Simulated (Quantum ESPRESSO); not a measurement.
Input of a Quantum ESPRESSO 7.5 run:

pw.in

```
&CONTROL
  calculation = 'scf'
  prefix = 'pwscf'
  outdir = './tmp'
  pseudo_dir = './pseudo'
  tprnfor = .true.
  tstress = .true.
  disk_io = 'low'
/
&SYSTEM
  ibrav = 0
  celldm(1) = 8
  nat = 3
  ntyp = 3
  ecutwfc = 45
  ecutrho = 360
  nbnd = 19
  occupations = 'smearing'
  smearing = 'fd'
  degauss = 0.00367493
/
&ELECTRONS
  conv_thr = 6d-10
  electron_maxstep = 120
  mixing_beta = 0.5
/
ATOMIC_SPECIES
Hf   178.4900 hf_pbesol_v1.uspp.F.UPF
Te   127.6000 te_pbesol_v1.uspp.F.UPF
Se    78.9710 se_pbesol_v1.uspp.F.UPF
CELL_PARAMETERS alat
  0.9174650832639   0.0000000000000   0.0000000000000
 -0.4587325416438   0.7945480691998   0.0000000000000
  0.0000000000000   0.0000000000000   1.5990814396675
ATOMIC_POSITIONS crystal
Hf     0.0000000000    0.0000000000    0.9817656800
Te     0.6666666667    0.3333333333    0.2507150000
Se     0.3333333333    0.6666666667    0.7675193100
K_POINTS automatic
8 8 4 0 0 0
```

bands.in

```
&CONTROL
  calculation = 'bands'
  prefix = 'pwscf'
  outdir = './tmp'
  pseudo_dir = './pseudo'
  disk_io = 'low'
  verbosity = 'high'
/
&SYSTEM
  ibrav = 0
  celldm(1) = 8
  nat = 3
  ntyp = 3
  ecutwfc = 45
  ecutrho = 360
  nbnd = 19
  occupations = 'smearing'
  smearing = 'fd'
  degauss = 0.00367493
/
&ELECTRONS
  conv_thr = 1d-08
  electron_maxstep = 120
  mixing_beta = 0.5
  diago_full_acc = .true.
  startingwfc = 'random'
/
ATOMIC_SPECIES
Hf   178.4900 hf_pbesol_v1.uspp.F.UPF
Te   127.6000 te_pbesol_v1.uspp.F.UPF
Se    78.9710 se_pbesol_v1.uspp.F.UPF
CELL_PARAMETERS alat
  0.9174650832639   0.0000000000000   0.0000000000000
 -0.4587325416438   0.7945480691998   0.0000000000000
  0.0000000000000   0.0000000000000   1.5990814396675
ATOMIC_POSITIONS crystal
Hf     0.0000000000    0.0000000000    0.9817656800
Te     0.6666666667    0.3333333333    0.2507150000
Se     0.3333333333    0.6666666667    0.7675193100
K_POINTS crystal
60
 0.0000000000  0.0000000000  0.0000000000 1
 0.0625000000  0.0000000000  0.0000000000 1
 0.1250000000  0.0000000000  0.0000000000 1
 0.1875000000  0.0000000000  0.0000000000 1
 0.2500000000  0.0000000000  0.0000000000 1
 0.3125000000  0.0000000000  0.0000000000 1
 0.3750000000  0.0000000000  0.0000000000 1
 0.4375000000  0.0000000000  0.0000000000 1
 0.5000000000  0.0000000000  0.0000000000 1
 0.4583333333  0.0833333333  0.0000000000 1
 0.4166666667  0.1666666667  0.0000000000 1
 0.3750000000  0.2500000000  0.0000000000 1
 0.3333333333  0.3333333333  0.0000000000 1
 0.2962962963  0.2962962963  0.0000000000 1
 0.2592592593  0.2592592593  0.0000000000 1
 0.2222222222  0.2222222222  0.0000000000 1
 0.1851851852  0.1851851852  0.0000000000 1
 0.1481481481  0.1481481481  0.0000000000 1
 0.1111111111  0.1111111111  0.0000000000 1
 0.0740740741  0.0740740741  0.0000000000 1
 0.0370370370  0.0370370370  0.0000000000 1
 0.0000000000  0.0000000000  0.0000000000 1
 0.0000000000  0.0000000000  0.1250000000 1
 0.0000000000  0.0000000000  0.2500000000 1
 0.0000000000  0.0000000000  0.3750000000 1
 0.0000000000  0.0000000000  0.5000000000 1
 0.0625000000  0.0000000000  0.5000000000 1
 0.1250000000  0.0000000000  0.5000000000 1
 0.1875000000  0.0000000000  0.5000000000 1
 0.2500000000  0.0000000000  0.5000000000 1
 0.3125000000  0.0000000000  0.5000000000 1
 0.3750000000  0.0000000000  0.5000000000 1
 0.4375000000  0.0000000000  0.5000000000 1
 0.5000000000  0.0000000000  0.5000000000 1
 0.4666666667  0.0666666667  0.5000000000 1
 0.4333333333  0.1333333333  0.5000000000 1
 0.4000000000  0.2000000000  0.5000000000 1
 0.3666666667  0.2666666667  0.5000000000 1
 0.3333333333  0.3333333333  0.5000000000 1
 0.3030303030  0.3030303030  0.5000000000 1
 0.2727272727  0.2727272727  0.5000000000 1
 0.2424242424  0.2424242424  0.5000000000 1
 0.2121212121  0.2121212121  0.5000000000 1
 0.1818181818  0.1818181818  0.5000000000 1
 0.1515151515  0.1515151515  0.5000000000 1
 0.1212121212  0.1212121212  0.5000000000 1
 0.0909090909  0.0909090909  0.5000000000 1
 0.0606060606  0.0606060606  0.5000000000 1
 0.0303030303  0.0303030303  0.5000000000 1
 0.0000000000  0.0000000000  0.5000000000 1
 0.5000000000  0.0000000000  0.5000000000 1
 0.5000000000  0.0000000000  0.3750000000 1
 0.5000000000  0.0000000000  0.2500000000 1
 0.5000000000  0.0000000000  0.1250000000 1
 0.5000000000  0.0000000000  0.0000000000 1
 0.3333333333  0.3333333333  0.0000000000 1
 0.3333333333  0.3333333333  0.1250000000 1
 0.3333333333  0.3333333333  0.2500000000 1
 0.3333333333  0.3333333333  0.3750000000 1
 0.3333333333  0.3333333333  0.5000000000 1
```

Potentials or basis: GBRV 1.5 PBEsol.

Command:

```sh
$ OMP_NUM_THREADS=1 mpirun -n 2 pw.x -nk 2 -in pw.in > pw.out
$ OMP_NUM_THREADS=1 mpirun -n 2 pw.x -nk 2 -in bands.in > bands.out
```

Question: Estimate the largest force.

Answer: 0.081 eV/Å.

Question: Estimate the pressure.

Answer: -1.9 GPa.

Question: What does it give for the band gap on the k mesh?

Answer: None (metal or under the smearing width).

Forces on the atoms (eV/Å):
```
Hf   0.000  0.000 -0.081
Te   0.000  0.000  0.055
Se   0.000  0.000  0.026
```

Caveat: spin-orbit coupling is left out, which moves the levels of the heavy elements; this functional lacks dispersion, which binds the layers, so the pressure and a relaxed spacing across them are unreliable.

Timing: the PBEsol band structure behind this (3 atoms in its input) took 47 s (wall time) on 2 MPI ranks of AMD EPYC 9R45 (Zen 5). The host was shared, so the time is rough.
